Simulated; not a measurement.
# CHF3 on HfO2 (111), part 4 of 4

This session takes HfO2 and sets out to adsorb CHF3 from several starts and take the binding apart.

DFT PBE+D3(BJ), scalar-relativistic, plane waves, PAW. Earlier steps stand in the parts before.

## 5. The slab alone, frozen as in the lowest end

Contents of input.yaml:

```yaml
crystal:
  lattice:
    - [7.174141898, 0.0, 0.0]
    - [-3.587070949, 6.212989134, 0.0]
    - [0.0, 0.0, 27.1471779135]
  atoms:
    - { symbol: O, position: [0.5, 0.5, 0.2946899315] }
    - { symbol: O, position: [0.5, 0.0, 0.2946899315] }
    - { symbol: O, position: [0.0, 0.5, 0.2946899315] }
    - { symbol: O, position: [0.0, 0.0, 0.2946899315] }
    - { symbol: Hf, position: [0.3333333333, 0.1666666667, 0.3216617145] }
    - { symbol: Hf, position: [0.3333333333, 0.6666666667, 0.3216617145] }
    - { symbol: Hf, position: [0.8333333333, 0.1666666667, 0.3216617145] }
    - { symbol: Hf, position: [0.8333333333, 0.6666666667, 0.3216617145] }
    - { symbol: O, position: [0.6666666667, 0.3333333333, 0.3486334975] }
    - { symbol: O, position: [0.6666666667, 0.8333333333, 0.3486334975] }
    - { symbol: O, position: [0.1666666667, 0.3333333333, 0.3486334975] }
    - { symbol: O, position: [0.1666666667, 0.8333333333, 0.3486334975] }
    - { symbol: O, position: [0.8333333333, 0.6666666667, 0.4025770635] }
    - { symbol: O, position: [0.8333333333, 0.1666666667, 0.4025770635] }
    - { symbol: O, position: [0.3333333333, 0.6666666667, 0.4025770635] }
    - { symbol: O, position: [0.3333333333, 0.1666666667, 0.4025770635] }
    - { symbol: Hf, position: [0.6666807144, 0.3332918883, 0.4295024502] }
    - { symbol: Hf, position: [0.6668046272, 0.8332428727, 0.429314387] }
    - { symbol: Hf, position: [0.1669053439, 0.3332438266, 0.4289799846] }
    - { symbol: Hf, position: [0.1666249068, 0.83332426, 0.4293346311] }
    - { symbol: O, position: [-0.0013859277, 0.5023787092, 0.4564061607] }
    - { symbol: O, position: [0.0002431102, -0.0029444259, 0.4569312332] }
    - { symbol: O, position: [0.5030211499, 0.5001881153, 0.4574206483] }
    - { symbol: O, position: [0.4982608528, 0.0004164206, 0.4560937636] }
    - { symbol: O, position: [0.1717885149, 0.8329673448, 0.5097231958] }
    - { symbol: O, position: [0.1635334467, 0.3342705984, 0.507168551] }
    - { symbol: O, position: [0.6644670821, 0.8389742618, 0.5085828127] }
    - { symbol: O, position: [0.6682704544, 0.3269130324, 0.5096554902] }
    - { symbol: Hf, position: [0.0015727022, 0.4985079874, 0.5355292544] }
    - { symbol: Hf, position: [0.0003256893, 0.0020984896, 0.535953433] }
    - { symbol: Hf, position: [0.4987575409, 0.4999700738, 0.5364706684] }
    - { symbol: Hf, position: [0.4989935302, -0.0016085839, 0.5356879737] }
    - { symbol: O, position: [0.3330020669, 0.6590804355, 0.5655169638] }
    - { symbol: O, position: [0.3294851041, 0.1717794861, 0.564382626] }
    - { symbol: O, position: [0.8308423653, 0.6685215084, 0.5638095532] }
    - { symbol: O, position: [0.8425639795, 0.1679250415, 0.5668368767] }
basis:
  ecutwfc: 420
kpoints:
  mp_grid: { grid: [3, 3, 1] }
hamiltonian:
  xc: pbe
  dispersion: d3bj
scf:
  occupations: { method: gaussian, width: 0.05 }
output:
  forces: true
  eigenvalues: true
  write_density: true
  volumetric_format: npy
efield:
  axis: 3
  dipole_correction: true
  ramp_width: 0.04
```

Run with:

```sh
$ dft run input.yaml --threads 8 --pin off --max-ram 20480MiB --backend cpu --events-out ev --progress --plain --runs-dir out
```

The log of the run:

```text
[... 35 lines left out ...]
SCF 1 converged in 9 iterations: F = -202338.478617 eV  dr2 = 4.49e-8
SCF converged after 9 iterations
Free energy (F): -202338.478617 eV
Harris-Foulkes:  -202338.478617 eV  (|F-HF|=1.68e-8)
Internal energy: -202338.478617 eV  (E = F + TS)
E sigma→0 (E₀):  -202338.478617 eV
Fermi energy:    2.776474 eV
Dipole field:    D = -0.020019 V/Å  (p = -0.133866 e·Å, saw-weighted, corrected)
Work function:   Φ+ = 4.7586 eV   Φ− = 4.2151 eV
Levels:          The Fermi level and band energies are counted from a zero that moves with the ramp; work functions are not
--- Per-component energies (eV) ---
  E_band       = -6266.581689
  E_kinetic    = 9221.385065
  E_local      = -974369.358781  (includes V_loc(G=0)·N_el)
  E_nonlocal   = -13771.809490
  E_hartree    = 480909.850057
  E_xc         = -5360.651208
  E_vxc        = -5440.633949  (∫ρ·V_xc dr)
  E_paw        = -86904.926429  (= ΣΔE_a)
  E_vpaw       = 16274.464456  (= ΣTr[D̂ρ^β])
  E_aug_tail   = 0.059400  (compensation charges beyond the density's cutoff)
  E_efield     = 0.001340  (sawtooth field / dipole correction)
  E_vefield    = -0.409485  (∫n·V_field dr)
  E_ewald      = 387943.333034
  E_disp       = -6.361605  (pairwise vdW)
  E_smearing   = -0.000000  (= −TS)
  E_closure    = 0.000000  (closes the sum)
  Σ components = -202338.478617   (vs F -202338.478617, Δ=0.00e0)
--- Forces (eV/Å), atoms counted from 1 ---
  atom   1  O     -0.00736827    -0.00158676    -0.68986733
  atom   2  O     -0.00110715    -0.00339994    -0.69587573
  atom   3  O      0.00753549    -0.00017377    -0.69244953
  atom   4  O      0.00130953     0.00521068    -0.68996160
  atom   5  Hf     0.01715370     0.00596646     0.89920419
  atom   6  Hf     0.00839459     0.00894062     0.87719281
  atom   7  Hf    -0.01747141    -0.00386835     0.88063847
  atom   8  Hf    -0.00852990    -0.01093632     0.94236948
  atom   9  O      0.01333671    -0.02326464     0.29361583
  atom  10  O     -0.02306676     0.01746145     0.24011582
  atom  11  O     -0.01267917     0.00392327     0.15788406
  atom  12  O      0.02342967     0.00232697     0.29673734
  atom  13  O     -0.12236686     0.01788692    -0.61427775
  atom  14  O      0.14198093    -0.00735594    -0.33687444
  atom  15  O      0.12680423    -0.14848533    -0.38321561
  atom  16  O     -0.14210004     0.13880655    -0.49327504
  atom  17  Hf     0.00314118     0.01240109     0.00456649
  atom  18  Hf     0.01413686    -0.00182548     0.00642567
  atom  19  Hf    -0.00299254    -0.00407072    -0.00770939
  atom  20  Hf    -0.01497023    -0.00518184    -0.00565383
  atom  21  O      0.00421971    -0.00415110     0.00038612
  atom  22  O     -0.00325272     0.00302553    -0.00442209
  atom  23  O     -0.00308040     0.00151360     0.00345586
  atom  24  O      0.00478493    -0.00174452     0.01280478
  atom  25  O     -0.00333682     0.00847478     0.00301285
  atom  26  O      0.03931934     0.01246636     0.02225254
  atom  27  O      0.00096431    -0.03431770    -0.01048095
  atom  28  O     -0.03913907     0.01397184    -0.01964583
  atom  29  Hf    -0.03773335    -0.15189721     0.05668204
  atom  30  Hf    -0.17496119     0.03257239     0.10543546
  atom  31  Hf     0.04025178     0.04264664    -0.07401892
  atom  32  Hf     0.15655567     0.08483312    -0.22699792
  atom  33  O      0.00006577     0.11505373     0.09909381
  atom  34  O      0.13227511    -0.04198425     0.12624188
  atom  35  O      0.00835979    -0.05432543     0.01389340
  atom  36  O     -0.12986533    -0.02891367    -0.09726137
  max |Σ_I F_I| component: 2.15e-5 eV/Å
--- Band table (eV; the first three rows and the last of 5) ---
  k-point 0: bands = ["-60.3679", "-60.3614", "-60.3569", "-60.3469", "-60.3108", "-60.3011", "-60.2924", "-60.2797", "-60.2633", "-60.1831", "-60.1574", "-60.1172", "-29.3059", "-29.3010", "-29.2979", "-29.2666", "-29.2098", "-29.2047", "-29.2024", "-29.1172", "-29.1044", "-29.1009", "-29.0936", "-29.0812", "-29.0746", "-29.0649", "-28.9739", "-28.9650", "-28.9627", "-28.9548", "-28.9331", "-28.9209", "-28.9019", "-28.8939", "-28.8932", "-28.8915", "-28.8881", "-28.8879", "-28.8864", "-28.8829", "-28.8582", "-28.8317", "-28.8313", "-28.7533", "-28.7521", "-28.6994", "-28.6548", "-28.6421", "-17.7608", "-16.8362", "-16.6857", "-16.6784", "-16.6613", "-16.5592", "-16.1840", "-16.1804", "-16.1679", "-16.1132", "-16.1012", "-16.0895", "-15.8639", "-15.8576", "-15.8535", "-15.6482", "-15.1632", "-15.1616", "-15.1610", "-14.9327", "-14.9049", "-14.8689", "-14.8096", "-14.6588", "-10.2967", "-10.2957", "-10.2931", "-10.2876", "-10.2837", "-10.2827", "-10.2825", "-10.2790", "-10.2785", "-10.2752", "-10.2709", "-10.2705", "-10.2615", "-10.2601", "-10.2510", "-10.2455", "-10.2454", "-10.2305", "-10.2270", "-10.2268", "-10.2196", "-10.2124", "-10.2119", "-10.2047", "-10.2019", "-10.1956", "-10.1945", "-10.1944", "-10.1931", "-10.1919", "-10.1913", "-10.1885", "-10.1868", "-10.1849", "-10.1844", "-10.1804", "-10.1753", "-10.1748", "-10.1703", "-10.1679", "-10.1644", "-10.1619", "-10.1586", "-10.1553", "-10.1512", "-10.1485", "-10.1472", "-10.1457", "-10.1427", "-10.1401", "-10.1333", "-10.1321", "-10.1303", "-10.1289", "-10.1270", "-10.1189", "-10.1182", "-10.1180", "-10.1147", "-10.1132", "-10.1103", "-10.1075", "-10.0966", "-10.0934", "-10.0922", "-10.0794", "-10.0755", "-10.0719", "-10.0684", "-10.0639", "-10.0493", "-10.0419", "-10.0369", "-10.0314", "-10.0288", "-10.0240", "-10.0225", "-10.0107", "-10.0029", "-9.9940", "-9.9911", "-9.9763", "-9.9597", "-9.8907", "-5.3094", "-5.3073", "-5.3043", "-4.4381", "-4.4369", "-4.1094", "-3.9870", "-3.9754", "-3.9676", "-3.6282", "-3.6280", "-3.5136", "-3.4700", "-3.4577", "-3.4524", "-3.4515", "-3.4376", "-3.3187", "-3.3149", "-3.0735", "-3.0694", "-3.0685", "-3.0172", "-2.9985", "-2.9723", "-2.7598", "-2.5769", "-2.5605", "-2.5430", "-1.9356", "-1.6376", "-1.6305", "-1.6247", "-1.3548", "-1.3338", "-1.3149", "-1.3148", "-1.3145", "-1.2917", "-1.0528", "-1.0478", "-1.0040", "-0.9935", "-0.9698", "-0.9582", "-0.9263", "-0.8593", "-0.8504", "-0.8277", "-0.8064", "-0.7962", "-0.7827", "-0.7700", "-0.7407", "-0.6368", "-0.4579", "-0.4355", "-0.4284", "-0.2309", "-0.1783", "-0.1660", "-0.1064", "-0.0158", "-0.0104", "0.2547", "0.2709", "0.2918", "0.3146", "0.3480", "0.5732", "0.6358", "0.7187", "4.8342", "4.8405", "4.8442", "4.8509", "4.8593", "5.2180", "5.2231", "5.2386", "5.2412", "5.2473", "5.2729", "5.3381", "5.3819", "5.4509", "5.5006", "5.5245", "5.5320", "5.5354", "5.5600", "5.8286", "5.9235", "5.9285", "5.9345", "6.2053", "6.2161", "6.2327", "6.2601", "6.2615", "6.2628", "6.4950", "6.6083", "6.6526", "6.9852", "7.4711", "7.5374", "7.8198", "7.8256", "7.8280", "7.8960", "7.9134", "7.9325", "8.0432", "8.0611", "8.0728", "8.0810", "8.1027"]
[... 3 lines left out ...]
```

It took 43 s on 8 threads of Arm Neoverse V2, shared host; peak memory 6.5 GiB.

This gives gap on the mesh 4.12 eV; ionisation potential 6.82 eV (top face), 6.27 eV (bottom face); electron affinity 2.70 eV (top face), 2.16 eV (bottom face); dipole along +c -0.134 e·Å per cell.

Plane-averaged electrostatic potential energy of an electron across the slab, counted from the valence-band top:

z (Å), V (eV) and a bar:
```
     2.26       6.27 #############################
     2.55       6.27 #############################
     3.11       6.27 #############################
     3.39       6.27 #############################
     3.68       6.27 #############################
     4.24       6.27 #############################
     4.52       6.27 #############################
     5.09       6.27 #############################
     5.37       6.27 #############################
     5.66       6.26 #############################
     6.22       6.19 #############################
     6.50       6.07 #############################
     6.79       5.80 ############################
     7.35       3.28 ########################
     7.64      -1.34 ################
     8.20     -10.14 #
     8.48     -10.37 
     8.77      -9.31 ##
     9.33      -9.66 ##
     9.61      -5.45 #########
     9.90      -0.61 #################
    10.46      -0.27 ##################
    10.75      -5.17 #########
    11.03      -9.70 ##
    11.59      -9.81 #
    11.88     -10.53 
    12.44      -7.30 ######
    12.73      -2.36 ##############
    13.01       1.68 #####################
    13.57      -3.78 ############
    13.86      -8.49 ####
    14.14     -10.58 
    14.70      -9.22 ##
    14.99      -9.85 #
    15.27      -7.64 #####
    15.84       1.69 #####################
    16.12       5.10 ###########################
    16.68       6.53 ##############################
    16.97       6.70 ##############################
    17.25       6.77 ##############################
    17.82       6.81 ##############################
    18.10       6.81 ##############################
    18.38       6.81 ##############################
    18.95       6.82 ##############################
    19.23       6.82 ##############################
    19.79       6.82 ##############################
    20.08       6.82 ##############################
    20.36       6.82 ##############################
    20.93       6.82 ##############################
    21.21       6.82 ##############################
```

Density in a lattice plane of the grid's cell (edges 7.17 and 27.15 Å, at 0.000 of the third edge), which holds O and Hf. It is the smooth density of the valence electrons, not physical close to the nuclei.

Ten even steps from '0' (0.00 e/Å³) to '9' (18.99 e/Å³):
```
000000
000000
000000
000000
000000
000000
000000
000000
900900
000000
300300
000000
000000
300300
000000
000000
000000
000000
000000
000000
```
Columns run along the first of these edges and rows up along the second, over one cell in 6 and 20 even steps from the bottom left corner. Atoms in the plane (fractional): O at (0.50, 0.29), O at (0.00, 0.29), O at (0.00, 0.46), O at (0.50, 0.46), Hf at (0.00, 0.54), Hf at (0.50, 0.54).

## 6. The molecules alone, frozen as adsorbed

Contents of input.yaml:

```yaml
crystal:
  lattice:
    - [7.174141898, 0.0, 0.0]
    - [-3.587070949, 6.212989134, 0.0]
    - [0.0, 0.0, 27.1471779135]
  atoms:
    - { symbol: F, position: [0.7026705307, 0.3458165964, 0.663781481] }
    - { symbol: C, position: [0.6794204945, 0.1493553361, 0.6715155982] }
    - { symbol: F, position: [0.4993254812, 0.0017964137, 0.647025686] }
    - { symbol: F, position: [0.6465376313, 0.1039253625, 0.7198721075] }
    - { symbol: H, position: [0.8201173639, 0.1434913204, 0.6577406742] }
basis:
  ecutwfc: 420
kpoints:
  mp_grid: { grid: [3, 3, 1] }
hamiltonian:
  xc: pbe
  dispersion: d3bj
scf:
  occupations: { method: gaussian, width: 0.05 }
output:
  forces: true
  eigenvalues: true
  write_density: true
  volumetric_format: npy
efield:
  axis: 3
  dipole_correction: true
  ramp_width: 0.04
```

Run with:

```sh
$ dft run input.yaml --threads 8 --pin off --max-ram 20480MiB --backend cpu --events-out ev --progress --plain --runs-dir out
```

The log of the run, cut to the lines that bear on the results:

```text
Warning: RAYON_NUM_THREADS=8 ignored (pool sized by the plan → 8); use --threads N
[...]
Pseudopotentials: kind: paw
Pseudopotential: F, paw, valence charge 7, recommended cutoff 420 eV (normal), F.paw
Pseudopotential: C, paw, valence charge 4, recommended cutoff 420 eV (normal), C.paw
Pseudopotential: H, paw, valence charge 1, recommended cutoff 420 eV (normal), H.paw
Functional definition: PBE
[...]
Crystal: 5 atoms, lattice volume = 1210.028 Å³
[...]
  atom   2  C     -0.46444237    -0.26498504    -0.23012120
  atom   3  F      0.19972622     0.21885726     0.10416121
  atom   4  F      0.12655859     0.04635248     0.02188068
  atom   5  H      0.09429121     0.00095517     0.08835577
[...]
--- Band table (eV; the first three rows and the last of 5) ---
  k-point 0: bands = ["-32.8326", "-30.7017", "-30.5184", "-17.6762", "-14.6267", "-14.4203", "-14.3529", "-11.0264", "-11.0185", "-10.1445", "-10.0690", "-9.5299", "-9.3264", "-0.6510", "0.1264", "0.3406", "0.7779", "0.8735"]
[...]
```

Run time: 2.1 s. Hardware: 8 threads of Arm Neoverse V2, shared host; peak memory 1.2 GiB.

## 7. Adsorption of CHF3

E_ads counts per molecule from the clean slab and the free CHF3 (-2690.834 eV, relaxed alone in a box); negative means bound. The cell holds 1 on 44.6 Å².

| site | start | E_ads (eV) | lowest atom over the slab (Å) | shortest contact (Å) | Δφ, top (eV) | pieces |
| --- | --- | --- | --- | --- | --- | --- |
| top O | tilted | -0.25 | 2.18 | H–O 2.47 | n/a | HCF3 |
| bridge O-O | flat | -0.14 | 2.64 | F–O 3.23 | n/a | HCF3 |

Electrons gained per Å of height when slab and molecule meet (whole less frozen parts); the plane midway between them lies at 16.5 Å:

```json
{"z (Å)": "0.0", "Δn (e/Å)": "0.000"}
{"z (Å)": "0.7", "Δn (e/Å)": "0.000"}
{"z (Å)": "1.4", "Δn (e/Å)": "0.000"}
{"z (Å)": "2.1", "Δn (e/Å)": "0.000"}
{"z (Å)": "2.8", "Δn (e/Å)": "0.000"}
{"z (Å)": "3.4", "Δn (e/Å)": "0.000"}
{"z (Å)": "4.1", "Δn (e/Å)": "0.000"}
{"z (Å)": "4.8", "Δn (e/Å)": "0.000"}
{"z (Å)": "5.5", "Δn (e/Å)": "0.000"}
{"z (Å)": "6.2", "Δn (e/Å)": "0.000"}
{"z (Å)": "6.9", "Δn (e/Å)": "0.000"}
{"z (Å)": "7.6", "Δn (e/Å)": "0.000"}
{"z (Å)": "8.3", "Δn (e/Å)": "0.000"}
{"z (Å)": "9.0", "Δn (e/Å)": "0.000"}
{"z (Å)": "9.8", "Δn (e/Å)": "0.000"}
{"z (Å)": "10.3", "Δn (e/Å)": "0.000"}
{"z (Å)": "11.0", "Δn (e/Å)": "0.000"}
{"z (Å)": "11.7", "Δn (e/Å)": "0.000"}
{"z (Å)": "12.4", "Δn (e/Å)": "0.000"}
{"z (Å)": "13.1", "Δn (e/Å)": "0.000"}
{"z (Å)": "13.9", "Δn (e/Å)": "-0.001"}
{"z (Å)": "14.6", "Δn (e/Å)": "0.001"}
{"z (Å)": "15.3", "Δn (e/Å)": "-0.002"}
{"z (Å)": "16.0", "Δn (e/Å)": "0.014"}
{"z (Å)": "16.7", "Δn (e/Å)": "0.018"}
{"z (Å)": "17.2", "Δn (e/Å)": "-0.028"}
{"z (Å)": "18.0", "Δn (e/Å)": "-0.018"}
{"z (Å)": "18.7", "Δn (e/Å)": "-0.002"}
{"z (Å)": "19.4", "Δn (e/Å)": "-0.001"}
{"z (Å)": "20.1", "Δn (e/Å)": "0.000"}
{"z (Å)": "20.8", "Δn (e/Å)": "0.000"}
{"z (Å)": "21.5", "Δn (e/Å)": "0.000"}
{"z (Å)": "22.2", "Δn (e/Å)": "0.000"}
{"z (Å)": "22.9", "Δn (e/Å)": "0.000"}
{"z (Å)": "23.6", "Δn (e/Å)": "0.000"}
{"z (Å)": "24.2", "Δn (e/Å)": "0.000"}
{"z (Å)": "24.9", "Δn (e/Å)": "0.000"}
{"z (Å)": "25.6", "Δn (e/Å)": "0.000"}
{"z (Å)": "26.3", "Δn (e/Å)": "0.000"}
{"z (Å)": "27.0", "Δn (e/Å)": "0.000"}
```

## 8. Summary of results

This closing draws on all 4 parts.

| quantity | value |
| --- | --- |
| CHF3: lowest end | E_ads -0.25 eV, tilted start over top O |
| interaction of the frozen parts | -0.26 eV a cell |
| cost of deforming the slab | 0.02 eV |
| cost of deforming and crowding the molecules | -0.01 eV |
| electrons moved above the midplane | -0.015 |

In words: CHF3 binds with 0.25 eV a molecule at best, which is physisorption. In all 0.09 electrons are rearranged, and 0.01 cross the midplane towards the slab. Spin-orbit coupling is left out, which matters for the bands of Hf.
